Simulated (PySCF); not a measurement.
# SnCl2 (SMILES [Cl][Sn][Cl]) at r2SCAN/STO-6G

What is the vertical singlet–triplet gap of SnCl2 at r2SCAN/STO-6G? The job is set up through a Python script.

Program for the calculation: PySCF 2.14.0.

16 further runs of the same task are left out: 6 that didn't finish, 10 set aside as unsound or not needed.

## (1) The structure to begin with

SnCl2 has 3 atoms, charge 0, and is taken as a singlet. SMILES: `[Cl][Sn][Cl]`. Geometry: a GFN2-xTB relaxation, a rough one for these elements and not checked as a minimum.

Bond lengths: Sn1–Cl2 2.378 Å, Sn1–Cl3 2.377 Å. Angles: Cl2–Sn1–Cl3 99.5°.

## (2) The energy at r2SCAN/STO-6G

File calc.py:

```python
from pyscf import gto, dft

system = gto.M(
    atom='''
Sn     0.009279    -0.013530    -1.934588
Cl     3.425318    -0.035943     0.984585
Cl    -3.434596     0.049473     0.950003
''',
    basis='sto-6g',
    max_memory=1860,
    verbose=4,
    unit='bohr',
    spin=0,
    charge=0,
)

calc0 = dft.RKS(system)
calc0.xc = 'r2scan'
calc0.grids.level = 5
calc0.conv_tol = 1e-10
calc0.kernel()
if not calc0.converged:
    calc0 = calc0.newton().run(calc0.mo_coeff, calc0.mo_occ)

energy = calc0.e_tot
print('Final energy', energy)
```

Started as:

```bash
$ OMP_NUM_THREADS=1 python calc.py
```

What it wrote:

```text
PySCF version 2.14.0

[INPUT] num. atoms = 3
[INPUT] num. electrons = 84
[INPUT] charge = 0
[INPUT] spin (= nelec alpha-beta = 2S) = 0
[INPUT] symmetry False subgroup None
[INPUT] Mole.unit = bohr
[INPUT] Symbol           X                Y                Z      unit          X                Y                Z       unit  Magmom
[INPUT]  1 Sn     0.004910235340  -0.007159767664  -1.023739882119 AA    0.009279000000  -0.013530000000  -1.934588000000 Bohr   0.0
[INPUT]  2 Cl     1.812600225754  -0.019020216492   0.521019944214 AA    3.425318000000  -0.035943000000   0.984585000000 Bohr   0.0
[INPUT]  3 Cl    -1.817509931917   0.026179984156   0.502719937906 AA   -3.434596000000   0.049473000000   0.950003000000 Bohr   0.0

nuclear repulsion = 420.480078399727
number of shells = 21
number of NR pGTOs = 270
number of NR cGTOs = 45
basis = sto-6g
ecp = {}

******** <class 'pyscf.dft.rks.RKS'> ********
method = RKS
initial guess = minao
damping factor = 0
level_shift factor = 0
DIIS = <class 'pyscf.scf.diis.CDIIS'>
diis_start_cycle = 1
diis_space = 8
diis_damp = 0
SCF conv_tol = 1e-10
SCF conv_tol_grad = None
SCF max_cycles = 50
direct_scf = True
direct_scf_tol = 1e-13
XC library pyscf.dft.libxc version 7.0.0
    S. Lehtola, C. Steigemann, M. J.T. Oliveira, and M. A.L. Marques.,  SoftwareX 7, 1–5 (2018)
XC functionals = r2scan
    J. W. Furness, A. D. Kaplan, J. Ning, J. P. Perdew, and J. Sun.,  J. Phys. Chem. Lett. 11, 8208-8215 (2020)
    J. W. Furness, A. D. Kaplan, J. Ning, J. P. Perdew, and J. Sun.,  J. Phys. Chem. Lett. 11, 9248-9248 (2020)
    J. W. Furness, A. D. Kaplan, J. Ning, J. P. Perdew, and J. Sun.,  J. Phys. Chem. Lett. 11, 8208-8215 (2020)
    J. W. Furness, A. D. Kaplan, J. Ning, J. P. Perdew, and J. Sun.,  J. Phys. Chem. Lett. 11, 9248-9248 (2020)
radial grids:
    Treutler-Ahlrichs [JCP 102, 346 (1995); DOI:10.1063/1.469408] (M4) radial grids

becke partition: Becke, JCP 88, 2547 (1988); DOI:10.1063/1.454033
pruning grids: <function nwchem_prune>
grids dens level: 5
symmetrized grids: False
atomic radii adjust function: <function treutler_atomic_radii_adjust>
small_rho_cutoff = 0
Set gradient conv threshold to 1e-05
Initial guess from minao.
tot grids = 133104
init E= -6899.64314101869
  HOMO = -0.549573806649166  LUMO = -0.439561703534979  gap/eV = 2.99358
cycle= 1 E= -6913.99936315095  delta_E= -14.4  |g|= 0.201  |ddm|= 2.33
  HOMO = -0.142247395875115  LUMO = -0.047574451851007  gap/eV = 2.57618
cycle= 2 E= -6914.00669949735  delta_E= -0.00734  |g|= 0.0381  |ddm|= 0.346
  HOMO = -0.150879436578313  LUMO = -0.0572585175197994  gap/eV = 2.54755
cycle= 3 E= -6914.00624861757  delta_E= 0.000451  |g|= 0.0447  |ddm|= 0.241
  HOMO = -0.147924887066214  LUMO = -0.0530281082105255  gap/eV = 2.58227
cycle= 4 E= -6914.00766378818  delta_E= -0.00142  |g|= 0.000387  |ddm|= 0.129
  HOMO = -0.147827297551774  LUMO = -0.05304674932163  gap/eV = 2.57911
cycle= 5 E= -6914.00766393686  delta_E= -1.49e-07  |g|= 4.56e-05  |ddm|= 0.00233
  HOMO = -0.147831997614806  LUMO = -0.0530362814732436  gap/eV = 2.57952
cycle= 6 E= -6914.00766393904  delta_E= -2.18e-09  |g|= 3.41e-06  |ddm|= 0.000255
  HOMO = -0.147832039641649  LUMO = -0.0530361414985442  gap/eV = 2.57953
cycle= 7 E= -6914.00766393906  delta_E= -1.64e-11  |g|= 1.87e-06  |ddm|= 1.59e-05
  HOMO = -0.147831994083361  LUMO = -0.0530360693392321  gap/eV = 2.57953
Extra cycle  E= -6914.00766393906  delta_E= 2.73e-12  |g|= 2.83e-06  |ddm|= 1.92e-05
converged SCF energy = -6914.00766393906
Final energy -6914.007663939057
```

Wall time 8.4 s (1 thread of Intel Xeon Platinum 8488C (Sapphire Rapids), shared host); peak memory 0.31 GiB.

## (3) The triplet, same level

File job.py:

```python
from pyscf import gto, dft

mol = gto.M(
    atom='''
Sn   0.004910  -0.007160  -1.023740
Cl   1.812600  -0.019020   0.521020
Cl  -1.817510   0.026180   0.502720
''',
    max_memory=1860,
    charge=0,
    verbose=4,
    spin=2,
    basis='sto-6g',
)

ks = dft.UKS(mol)
ks.xc = 'r2scan'
ks.conv_tol = 1e-10
ks.grids.level = 5
ks.kernel()
if not ks.converged:
    ks = ks.newton().run(ks.mo_coeff, ks.mo_occ)

e_final = ks.e_tot
print('E(%s) = %.9f' % ('R2SCAN', e_final))
```

Started as:

```bash
$ OMP_NUM_THREADS=1 python job.py
```

What it wrote:

```text
PySCF version 2.14.0

[INPUT] num. atoms = 3
[INPUT] num. electrons = 84
[INPUT] charge = 0
[INPUT] spin (= nelec alpha-beta = 2S) = 2
[INPUT] symmetry False subgroup None
[INPUT] Mole.unit = angstrom
[INPUT] Symbol           X                Y                Z      unit          X                Y                Z       unit  Magmom
[INPUT]  1 Sn     0.004910000000  -0.007160000000  -1.023740000000 AA    0.009278555272  -0.013530439052  -1.934588222762 Bohr   0.0
[INPUT]  2 Cl     1.812600000000  -0.019020000000   0.521020000000 AA    3.425317573387  -0.035942590889   0.984585105421 Bohr   0.0
[INPUT]  3 Cl    -1.817510000000   0.026180000000   0.502720000000 AA   -3.434596128658   0.049473029941   0.950003117341 Bohr   0.0

nuclear repulsion = 420.480071611674
number of shells = 21
number of NR pGTOs = 270
number of NR cGTOs = 45
basis = sto-6g
ecp = {}

******** <class 'pyscf.dft.uks.UKS'> ********
method = UKS
initial guess = minao
damping factor = 0
level_shift factor = 0
DIIS = <class 'pyscf.scf.diis.CDIIS'>
diis_start_cycle = 1
diis_space = 8
diis_damp = 0
SCF conv_tol = 1e-10
SCF conv_tol_grad = None
SCF max_cycles = 50
direct_scf = True
direct_scf_tol = 1e-13
number electrons alpha = 43  beta = 41
XC library pyscf.dft.libxc version 7.0.0
    S. Lehtola, C. Steigemann, M. J.T. Oliveira, and M. A.L. Marques.,  SoftwareX 7, 1–5 (2018)
XC functionals = r2scan
    J. W. Furness, A. D. Kaplan, J. Ning, J. P. Perdew, and J. Sun.,  J. Phys. Chem. Lett. 11, 8208-8215 (2020)
    J. W. Furness, A. D. Kaplan, J. Ning, J. P. Perdew, and J. Sun.,  J. Phys. Chem. Lett. 11, 9248-9248 (2020)
    J. W. Furness, A. D. Kaplan, J. Ning, J. P. Perdew, and J. Sun.,  J. Phys. Chem. Lett. 11, 8208-8215 (2020)
    J. W. Furness, A. D. Kaplan, J. Ning, J. P. Perdew, and J. Sun.,  J. Phys. Chem. Lett. 11, 9248-9248 (2020)
radial grids:
    Treutler-Ahlrichs [JCP 102, 346 (1995); DOI:10.1063/1.469408] (M4) radial grids

becke partition: Becke, JCP 88, 2547 (1988); DOI:10.1063/1.454033
pruning grids: <function nwchem_prune>
grids dens level: 5
symmetrized grids: False
atomic radii adjust function: <function treutler_atomic_radii_adjust>
small_rho_cutoff = 0
Set gradient conv threshold to 1e-05
tot grids = 133104
init E= -6899.6431409486
[... the frontier-level lines of each cycle are left out ...]


cycle= 1 E= -6913.92565835027  delta_E= -14.3  |g|= 0.159  |ddm|= 1.98


cycle= 2 E= -6913.93259002897  delta_E= -0.00693  |g|= 0.0931  |ddm|= 0.627


cycle= 3 E= -6913.94298312384  delta_E= -0.0104  |g|= 0.0431  |ddm|= 0.43


cycle= 4 E= -6913.94587773581  delta_E= -0.00289  |g|= 0.00247  |ddm|= 0.151


cycle= 5 E= -6913.94589146786  delta_E= -1.37e-05  |g|= 0.000352  |ddm|= 0.013


cycle= 6 E= -6913.94589175747  delta_E= -2.9e-07  |g|= 4.95e-05  |ddm|= 0.00174


cycle= 7 E= -6913.94589176409  delta_E= -6.62e-09  |g|= 1.85e-05  |ddm|= 0.000332


cycle= 8 E= -6913.94589176452  delta_E= -4.35e-10  |g|= 7.75e-06  |ddm|= 8.05e-05


cycle= 9 E= -6913.94589176463  delta_E= -1.07e-10  |g|= 3.23e-07  |ddm|= 2.76e-05


cycle= 10 E= -6913.94589176463  delta_E=    0  |g|= 4.63e-08  |ddm|= 1.77e-06


Extra cycle  E= -6913.94589176462  delta_E= 1.36e-11  |g|= 5.84e-08  |ddm|= 3.47e-07
converged SCF energy = -6913.94589176462  <S^2> = 2.00371  2S+1 = 3.0024723
E(R2SCAN) = -6913.945891765
```

It took 15 s on 1 thread of Intel Xeon Platinum 8488C (Sapphire Rapids), shared host; peak memory 0.33 GiB.

## (4) Results

Level: r2SCAN/STO-6G.

```
                                        quantity           value
                           singlet: total energy  -6914.00766 Eh
                          singlet: dipole moment          2.73 D
                            singlet: HOMO energy        -4.02 eV
                            singlet: LUMO energy        -1.44 eV
                          singlet: HOMO–LUMO gap         2.58 eV
                           triplet: total energy  -6913.94589 Eh
                          triplet: dipole moment          4.59 D
     triplet: HOMO energy (highest over α and β)        -2.29 eV
                                   triplet: ⟨S²⟩           2.004
vertical energy of the triplet above the singlet        1.681 eV
```

What this shows: At this shape the triplet lies 1.68 eV (39 kcal/mol) above the singlet. In a minimal basis such a difference can be off by several eV, whatever the method. Relativity is left out (singlet) although the molecule holds a heavy atom. Relativity is left out (triplet) although the molecule holds a heavy atom.
